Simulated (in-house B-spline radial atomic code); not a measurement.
**Md¹⁰⁺: ionisation energy by several methods**

Wanted: one ionisation energy, Md¹⁰⁺ to configuration [Rn] 5f4, up the ladder of functionals.

Program: in-house B-spline radial atomic code version 1. Level of theory: non-relativistic, several functionals, spin-polarised, exact exchange averaged over the configuration; spherical all-electron atom at the radial basis limit. These are calculated values, not measurements, unless marked.

## (1) The atom as given

```
element       : mendelevium (Z = 101)
charge        : +10
electrons     : 91
configuration : [Rn] 5f5
nucleus       : point
```

Outer shells as boxes (Hund's rule):

[Rn] 5f5
```
[Rn] core
5f [↑ ][↑ ][↑ ][↑ ][↑ ][  ][  ]
```

Where spins are not typed, each open shell is filled with up spins first.

## (2) B3LYP

Settings, as recorded:

```ini
Z = 101
electrons = 91.0
configuration = [Rn] 5f5
hamiltonian = nr
method = b3lyp
spin_polarised = True
exact_exchange = averaged over the configuration
```

Command:

```bash
$ python run_scf.py task.json out
```

The settings of every run stand in task.json; they run in order.

From the run's result record (rounded, not every field):

```text
status: converged
scf [iteration, energy, orbital gradient]:
  - [1, -31947.1653427, 1.81]
  - [2, -31984.8008389, 1.03]
  - [3, -32004.6424977, 0.263]
  - [4, -32005.6933784, 0.0861]
  - [5, -32005.7484809, 0.0313]
  - [6, -32005.762849, 0.00777]
  - [7, -32005.7632541, 0.000335]
  - [8, -32005.7632548, 3.87e-05]
  - [9, -32005.7632548, 1.47e-06]
  - [10, -32005.7632548, 1.38e-07]
energy [hartree]: {"total": -32005.7632548, "kinetic": 32000.2162718, "nuclear": -75320.237037, "coulomb": 11814.9519109, "exact_exchange": -98.9417447551, "xc": -401.752655784}
orbitals [hartree, bohr; first row names the columns]:
  - ["name", "occ", "eps", "<r>", "<r^2>", "<1/r>", "r_max", "density_at_nucleus", "spin_orbit_zeta"]
  - ["1s up", 1.0, -4494.0608, 0.014962, 0.00029901, 100.43, 0.0099388, 324370.0, "-"]
  - ["1s down", 1.0, -4494.0608, 0.014962, 0.00029901, 100.43, 0.0099388, 324370.0, "-"]
  - ["2s up", 1.0, -801.60124, 0.0624, 0.0045587, 23.915, 0.053628, 36739.0, "-"]
  - ["2s down", 1.0, -801.59541, 0.062399, 0.0045586, 23.916, 0.053628, 36739.0, "-"]
  - ["2p up", 3.0, -778.08945, 0.052567, 0.0033396, 23.962, 0.041459, "-", 99.076]
  - ["2p down", 3.0, -778.08595, 0.052566, 0.0033395, 23.962, 0.041459, "-", 99.078]
  - ["3s up", 1.0, -214.11813, 0.15419, 0.027062, 9.5011, 0.14407, 8659.3, "-"]
  - ["3s down", 1.0, -214.05628, 0.15419, 0.027061, 9.5017, 0.14406, 8660.5, "-"]
  - ["3p up", 3.0, -202.38012, 0.1459, 0.024579, 9.4693, 0.13473, "-", 22.845]
  - ["3p down", 3.0, -202.32045, 0.14589, 0.024577, 9.4701, 0.13472, "-", 22.85]
  - ["3d up", 5.0, -180.48452, 0.12596, 0.018437, 9.4283, 0.1046, "-", 3.8748]
  - ["3d down", 5.0, -180.43383, 0.12594, 0.018432, 9.4294, 0.10458, "-", 3.8761]
  - ["4s up", 1.0, -62.057409, 0.32324, 0.1174, 4.3909, 0.31017, 2422.7, "-"]
  - ["4s down", 1.0, -62.033108, 0.32315, 0.11731, 4.3918, 0.31018, 2423.3, "-"]
  - ["4p up", 3.0, -56.443825, 0.32113, 0.11667, 4.3201, 0.30605, "-", 6.1895]
  - ["4p down", 3.0, -56.417831, 0.32102, 0.11658, 4.321, 0.30607, "-", 6.1909]
  - ["4d up", 5.0, -45.942927, 0.31403, 0.11302, 4.1837, 0.29232, "-", 0.97152]
  - ["4d down", 5.0, -45.91186, 0.3139, 0.1129, 4.1845, 0.29235, "-", 0.97157]
  - ["5s up", 1.0, -19.077701, 0.64253, 0.45994, 2.1249, 0.61905, 678.17, "-"]
  - ["5s down", 1.0, -18.888363, 0.6417, 0.45888, 2.129, 0.61811, 681.25, "-"]
  - ["5p up", 3.0, -16.718768, 0.6615, 0.48932, 2.0441, 0.63219, "-", 1.6498]
  - ["5p down", 3.0, -16.519428, 0.66075, 0.48837, 2.0477, 0.63116, "-", 1.6567]
  - ["4f up", 7.0, -31.270111, 0.29466, 0.10035, 3.9803, 0.24322, "-", 0.21668]
  - ["4f down", 7.0, -31.214026, 0.29462, 0.10028, 3.9798, 0.24339, "-", 0.21652]
  - ["5d up", 5.0, -12.477804, 0.70773, 0.56483, 1.8712, 0.66176, "-", 0.22809]
  - ["5d down", 5.0, -12.253326, 0.70756, 0.56491, 1.8728, 0.6606, "-", 0.22861]
  - ["6s up", 1.0, -7.0701804, 1.2652, 1.7706, 1.0378, 1.2181, 178.41, "-"]
  - ["6s down", 1.0, -6.9935205, 1.2745, 1.7957, 1.027, 1.2245, 173.48, "-"]
  - ["6p up", 3.0, -6.1915615, 1.3412, 1.9933, 0.97426, 1.2836, "-", 0.41185]
  - ["6p down", 3.0, -6.1265092, 1.3519, 2.0238, 0.96341, 1.2913, "-", 0.39947]
  - ["5f up", 5.0, -7.2300344, 0.82543, 0.78207, 1.5539, 0.72928, "-", 0.036872]
sum_r [bohr^k]: {"-1": 745.7449, "1": 39.8247, "2": 32.91261}
density_at_nucleus [bohr^-3]: 746103.8
spin_density_at_nucleus [bohr^-3]: -0.80396
mass_velocity [hartree]: -9026.631
darwin [hartree]: 6303.346
radius_at_0.001 [bohr]: 2.712
radius_enclosing_fraction [bohr]: {"0.5": 0.297, "0.9": 1.021, "0.99": 1.824}
slater [hartree]:
  F0(6p up,6p up): 0.66885
  F2(6p up,6p up): 0.37051
  F0(6p up,6p down): 0.66625
  F2(6p up,6p down): 0.36955
  F0(6p up,5f up): 0.78143
  F2(6p up,5f up): 0.31487
  G2(6p up,5f up): 0.12834
  G4(6p up,5f up): 0.10892
  F0(6p down,6p down): 0.66369
  F2(6p down,6p down): 0.36864
  F0(6p down,5f up): 0.77628
  F2(6p down,5f up): 0.31101
  F0(5f up,5f up): 1.0898
  F2(5f up,5f up): 0.5648
  F4(5f up,5f up): 0.3795
  F6(5f up,5f up): 0.28311
ionisation_energy [hartree]: 7.56635275
```

It took 0.66 s on 1 thread, shared host.

The run also solves the next ion with the same method; the record keeps the difference, ionisation_energy. radius_at_0.001 is where the density falls to 0.001 electrons per bohr³.

Radial density 4πr²n(r) and radial functions P(r) = rR(r):

```tsv
r (bohr)	4πr²n	6p down	5f up
0.00136	13.18	0.0023	0.0000
0.00210	27.06	0.0054	0.0000
0.00322	50.78	0.0119	0.0000
0.00494	84.70	0.0256	0.0000
0.00759	118.7	0.0526	0.0001
0.0117	131.7	0.1003	0.0004
0.0179	123.3	0.1664	0.0021
0.0275	143.5	0.2198	0.0094
0.0422	189.4	0.1713	0.0370
0.0649	171.6	-0.0628	0.1248
0.0996	183.7	-0.3019	0.3304
0.153	156.8	-0.0686	0.6165
0.235	141.7	0.4132	0.6329
0.361	94.82	-0.0138	-0.0457
0.554	51.85	-0.6107	-1.0056
0.851	30.00	0.3078	-1.1711
1.31	12.15	1.0697	-0.5605
2.01	1.780	0.4901	-0.1033
3.08	0.01575	0.0495	-0.0049
4.73	2.182e-06	0.0006	0.0000
```

Clear maxima of the radial density (full grid of the record): 0.012, 0.042, 0.12, 0.23 bohr.

X-ray form factor of the spherical density:

```tsv
sinθ/λ (1/Å)	f (electrons)
0	91.000
0.1	88.660
0.2	82.553
0.3	74.721
0.4	66.997
0.6	54.589
0.8	45.549
1	38.646
1.4	29.091
1.8	22.182
2.5	14.784
4	9.087
6	4.913
```

## (3) HSE06

Changes to the settings of step 2:

```diff
@@ -4,3 +4,3 @@
 hamiltonian = nr
-method = b3lyp
+method = hse06
 spin_polarised = True
```

Result record:

```text
status: converged
scf [iteration, energy, orbital gradient]:
  - [1, -31946.0114055, 1.81]
  - [2, -31984.1880081, 1.02]
  - [3, -32003.459156, 0.265]
  - [4, -32004.5166356, 0.0913]
  - [5, -32004.574532, 0.0315]
  - [6, -32004.5892518, 0.00756]
  - [7, -32004.5896296, 0.000411]
  - [8, -32004.5896308, 5.08e-05]
  - [9, -32004.5896308, 1.56e-06]
  - [10, -32004.5896308, 1.69e-07]
energy [hartree]: {"total": -32004.5896308, "kinetic": 31999.1180339, "nuclear": -75318.9772792, "coulomb": 11814.7759154, "exact_exchange": -122.296415383, "xc": -377.209885567}
orbitals [hartree, bohr; first row names the columns]:
  - ["name", "occ", "eps", "<r>"]
  - ["1s up", 1.0, -4495.3799, 0.014962]
  - ["1s down", 1.0, -4495.38, 0.014962]
  - ["2s up", 1.0, -802.16092, 0.062397]
  - ["2s down", 1.0, -802.15534, 0.062396]
  - ["2p up", 3.0, -778.52012, 0.052572]
  - ["2p down", 3.0, -778.51682, 0.052571]
  - ["3s up", 1.0, -214.41269, 0.15418]
  - ["3s down", 1.0, -214.34768, 0.15417]
  - ["3p up", 3.0, -202.62777, 0.14591]
  - ["3p down", 3.0, -202.56485, 0.1459]
  - ["3d up", 5.0, -180.69038, 0.12597]
  - ["3d down", 5.0, -180.63633, 0.12596]
  - ["4s up", 1.0, -62.22685, 0.32306]
  - ["4s down", 1.0, -62.204164, 0.32296]
  - ["4p up", 3.0, -56.588834, 0.32098]
  - ["4p down", 3.0, -56.564173, 0.32087]
  - ["4d up", 5.0, -46.056008, 0.31393]
  - ["4d down", 5.0, -46.025404, 0.31379]
  - ["5s up", 1.0, -19.158574, 0.64258]
  - ["5s down", 1.0, -18.957527, 0.64158]
  - ["5p up", 3.0, -16.786103, 0.66159]
  - ["5p down", 3.0, -16.572514, 0.66064]
  - ["4f up", 7.0, -31.343676, 0.2946]
  - ["4f down", 7.0, -31.284146, 0.29458]
  - ["5d up", 5.0, -12.521172, 0.70784]
  - ["5d down", 5.0, -12.275567, 0.70747]
  - ["6s up", 1.0, -7.0802453, 1.2655]
  - ["6s down", 1.0, -7.000734, 1.2754]
  - ["6p up", 3.0, -6.191732, 1.3409]
  - ["6p down", 3.0, -6.1247455, 1.352]
  - ["5f up", 5.0, -7.2470226, 0.82501]
sum_r [bohr^k]: {"-1": 745.7324, "1": 39.82021, "2": 32.89479}
ionisation_energy [hartree]: 7.57209865
```

Wall time 1.7 s (1 thread, shared host).

## (4) LC-ωPBE

Changes to the settings of step 3:

```diff
@@ -4,3 +4,3 @@
 hamiltonian = nr
-method = hse06
+method = lc_wpbe
 spin_polarised = True
```

Result record:

```text
status: converged
scf [iteration, energy, orbital gradient]:
  - [1, -31945.4969055, 1.81]
  - [2, -31983.8643388, 1.01]
  - [3, -32002.9918266, 0.265]
  - [4, -32003.9975915, 0.0973]
  - [5, -32004.0609375, 0.031]
  - [6, -32004.0736888, 0.00811]
  - [7, -32004.0741369, 0.000496]
  - [8, -32004.0741386, 7.13e-05]
  - [9, -32004.0741387, 5.33e-06]
  - [10, -32004.0741387, 5.04e-07]
energy [hartree]: {"total": -32004.0741387, "kinetic": 31998.3786455, "nuclear": -75318.239857, "coulomb": 11814.6139492, "exact_exchange": -19.8799326576, "xc": -478.946943705}
orbitals [hartree, bohr; first row names the columns]:
  - ["name", "occ", "eps", "<r>"]
  - ["1s up", 1.0, -4488.6685, 0.014962]
  - ["1s down", 1.0, -4488.6686, 0.014962]
  - ["2s up", 1.0, -799.35441, 0.062402]
  - ["2s down", 1.0, -799.35027, 0.062402]
  - ["2p up", 3.0, -775.99692, 0.052565]
  - ["2p down", 3.0, -775.99465, 0.052564]
  - ["3s up", 1.0, -213.08202, 0.15422]
  - ["3s down", 1.0, -213.02768, 0.15421]
  - ["3p up", 3.0, -201.43598, 0.14591]
  - ["3p down", 3.0, -201.38613, 0.1459]
  - ["3d up", 5.0, -179.6947, 0.12594]
  - ["3d down", 5.0, -179.65816, 0.12593]
  - ["4s up", 1.0, -61.612055, 0.32339]
  - ["4s down", 1.0, -61.59381, 0.32332]
  - ["4p up", 3.0, -56.055943, 0.32126]
  - ["4p down", 3.0, -56.036202, 0.32118]
  - ["4d up", 5.0, -45.658105, 0.31415]
  - ["4d down", 5.0, -45.63357, 0.31406]
  - ["5s up", 1.0, -18.985395, 0.64283]
  - ["5s down", 1.0, -18.823894, 0.64196]
  - ["5p up", 3.0, -16.668083, 0.6617]
  - ["5p down", 3.0, -16.503104, 0.66088]
  - ["4f up", 7.0, -31.130345, 0.29472]
  - ["4f down", 7.0, -31.08999, 0.29464]
  - ["5d up", 5.0, -12.506839, 0.70778]
  - ["5d down", 5.0, -12.328615, 0.70717]
  - ["6s up", 1.0, -7.1904334, 1.2658]
  - ["6s down", 1.0, -7.1170156, 1.2758]
  - ["6p up", 3.0, -6.3133514, 1.3386]
  - ["6p down", 3.0, -6.2521081, 1.3495]
  - ["5f up", 5.0, -7.3342361, 0.82534]
sum_r [bohr^k]: {"-1": 745.7251, "1": 39.81356, "2": 32.87232}
ionisation_energy [hartree]: 7.56696764
```

Wall time 2.1 s (1 thread, shared host).

## (5) M06-2X

Changes to the settings of step 4:

```diff
@@ -4,3 +4,3 @@
 hamiltonian = nr
-method = lc_wpbe
+method = m062x
 spin_polarised = True
```

Result record:

```text
status: converged
scf [iteration, energy, orbital gradient]:
  - [1, -32008.1494778, 0.422]
  - [2, -32008.1745391, 0.00433]
  - [3, -32008.1746649, 0.00164]
  - [4, -32008.1746756, 0.000857]
  - [5, -32008.1746784, 0.000117]
  - [6, -32008.1746785, 3.78e-05]
  - [7, -32008.1746785, 6.1e-06]
  - [8, -32008.1746785, 7.3e-07]
energy [hartree]: {"total": -32008.1746785, "kinetic": 32002.3709929, "nuclear": -75324.7370049, "coulomb": 11817.0471805, "exact_exchange": -267.141520712, "xc": -235.714326297}
orbitals [hartree, bohr; first row names the columns]:
  - ["name", "occ", "eps", "<r>"]
  - ["1s up", 1.0, -4501.8542, 0.014966]
  - ["1s down", 1.0, -4501.854, 0.014966]
  - ["2s up", 1.0, -804.53681, 0.062419]
  - ["2s down", 1.0, -804.52948, 0.062418]
  - ["2p up", 3.0, -781.24661, 0.052563]
  - ["2p down", 3.0, -781.24228, 0.052562]
  - ["3s up", 1.0, -215.64789, 0.1543]
  - ["3s down", 1.0, -215.60363, 0.15431]
  - ["3p up", 3.0, -203.92236, 0.14595]
  - ["3p down", 3.0, -203.86993, 0.14595]
  - ["3d up", 5.0, -181.88155, 0.12598]
  - ["3d down", 5.0, -181.81943, 0.12597]
  - ["4s up", 1.0, -62.850025, 0.32379]
  - ["4s down", 1.0, -62.812443, 0.3237]
  - ["4p up", 3.0, -57.233914, 0.32142]
  - ["4p down", 3.0, -57.196195, 0.32129]
  - ["4d up", 5.0, -46.661515, 0.31402]
  - ["4d down", 5.0, -46.623299, 0.31382]
  - ["5s up", 1.0, -19.430334, 0.6429]
  - ["5s down", 1.0, -19.257866, 0.64184]
  - ["5p up", 3.0, -17.051222, 0.66196]
  - ["5p down", 3.0, -16.850909, 0.66068]
  - ["4f up", 7.0, -31.830012, 0.29453]
  - ["4f down", 7.0, -31.758023, 0.29453]
  - ["5d up", 5.0, -12.736592, 0.70926]
  - ["5d down", 5.0, -12.460853, 0.70783]
  - ["6s up", 1.0, -7.2956358, 1.2587]
  - ["6s down", 1.0, -7.1643674, 1.2723]
  - ["6p up", 3.0, -6.3463539, 1.3315]
  - ["6p down", 3.0, -6.2368615, 1.3486]
  - ["5f up", 5.0, -7.4029428, 0.82646]
sum_r [bohr^k]: {"-1": 745.7895, "1": 39.79421, "2": 32.81288}
ionisation_energy [hartree]: 7.56304504
```

Run time: 0.73 s. Hardware: 1 thread, shared host.

Meta-GGA runs start from a PBE run whose iterations are not counted.

## (6) CAM-B3LYP

Changes to the settings of step 5:

```diff
@@ -4,3 +4,3 @@
 hamiltonian = nr
-method = m062x
+method = camb3lyp
 spin_polarised = True
```

Result record:

```text
status: converged
scf [iteration, energy, orbital gradient]:
  - [1, -31947.8491972, 1.81]
  - [2, -31986.285665, 1.01]
  - [3, -32005.3484682, 0.263]
  - [4, -32006.3812112, 0.0893]
  - [5, -32006.4410744, 0.0315]
  - [6, -32006.4549289, 0.00773]
  - [7, -32006.4553007, 0.000397]
  - [8, -32006.4553018, 4.91e-05]
  - [9, -32006.4553019, 2.76e-06]
  - [10, -32006.4553019, 2.39e-07]
energy [hartree]: {"total": -32006.4553018, "kinetic": 32001.4204966, "nuclear": -75321.4608351, "coulomb": 11814.8500028, "exact_exchange": -101.570647527, "xc": -399.694318638}
orbitals [hartree, bohr; first row names the columns]:
  - ["name", "occ", "eps", "<r>"]
  - ["1s up", 1.0, -4494.083, 0.014962]
  - ["1s down", 1.0, -4494.0831, 0.014962]
  - ["2s up", 1.0, -801.59471, 0.062398]
  - ["2s down", 1.0, -801.58906, 0.062397]
  - ["2p up", 3.0, -778.08295, 0.052566]
  - ["2p down", 3.0, -778.07958, 0.052565]
  - ["3s up", 1.0, -214.14692, 0.15419]
  - ["3s down", 1.0, -214.08523, 0.15418]
  - ["3p up", 3.0, -202.41121, 0.1459]
  - ["3p down", 3.0, -202.35184, 0.14589]
  - ["3d up", 5.0, -180.52172, 0.12596]
  - ["3d down", 5.0, -180.47166, 0.12594]
  - ["4s up", 1.0, -62.110149, 0.32324]
  - ["4s down", 1.0, -62.08613, 0.32315]
  - ["4p up", 3.0, -56.498508, 0.32113]
  - ["4p down", 3.0, -56.472798, 0.32103]
  - ["4d up", 5.0, -46.001798, 0.31404]
  - ["4d down", 5.0, -45.970976, 0.31391]
  - ["5s up", 1.0, -19.146015, 0.64254]
  - ["5s down", 1.0, -18.957418, 0.64172]
  - ["5p up", 3.0, -16.788846, 0.66151]
  - ["5p down", 3.0, -16.590602, 0.66077]
  - ["4f up", 7.0, -31.335038, 0.29466]
  - ["4f down", 7.0, -31.279585, 0.29462]
  - ["5d up", 5.0, -12.550744, 0.7078]
  - ["5d down", 5.0, -12.326087, 0.70758]
  - ["6s up", 1.0, -7.1499053, 1.266]
  - ["6s down", 1.0, -7.0730844, 1.2753]
  - ["6p up", 3.0, -6.2622936, 1.3413]
  - ["6p down", 3.0, -6.1967607, 1.352]
  - ["5f up", 5.0, -7.3032164, 0.82528]
sum_r [bohr^k]: {"-1": 745.757, "1": 39.82679, "2": 32.92061}
ionisation_energy [hartree]: 7.56363359
```

Run time: 2.2 s. Hardware: 1 thread, shared host.

## (7) All methods side by side

| method | rung | total energy (hartree) | ΔSCF (eV) | −ε highest (eV) | ΔSCF less tabulated (eV) |
| --- | --- | --- | --- | --- | --- |
| B3LYP | global hybrid | -32005.7633 | 205.89 | 166.71 (6p down) | +18.89 |
| M06-2X | global hybrid | -32008.1747 | 205.80 | 169.71 (6p down) | +18.80 |
| HSE06 | range-separated hybrid | -32004.5896 | 206.05 | 166.66 (6p down) | +19.05 |
| LC-ωPBE | range-separated hybrid | -32004.0741 | 205.91 | 170.13 (6p down) | +18.91 |
| CAM-B3LYP | range-separated hybrid | -32006.4553 | 205.82 | 168.62 (6p down) | +18.82 |

What this shows: Tables give 187 ± 2.4 eV (tabulated theoretical; NIST Atomic Spectra Database) for the ionisation energy. M06-2X misses by +18.80 eV, the least, and HSE06 by +19.05 eV (10 %), the most. All methods miss on the same side by much the same amount, which points to something that they share. These runs lack relativity altogether, which can outweigh the gaps between the methods, so the nearest may be so by luck. These runs leave out relativity, which matters at this nuclear charge. Open shells are averaged (over orientations, and over spins where the run is restricted), while tables refer to the lowest levels. ΔSCF removes a 5f electron, which is never the highest level here, so the two columns refer to different electrons.

Cost against accuracy (CPU time on one thread of a shared host; * marks runs that also wrote radial tables):

| method | CPU time | miss (eV) |
| --- | --- | --- |
| B3LYP* | 0.66 s | +18.89 |
| M06-2X* | 0.73 s | +18.80 |
| HSE06* | 1.7 s | +19.05 |
| LC-ωPBE* | 2.1 s | +18.91 |
| CAM-B3LYP | 2.2 s | +18.82 |
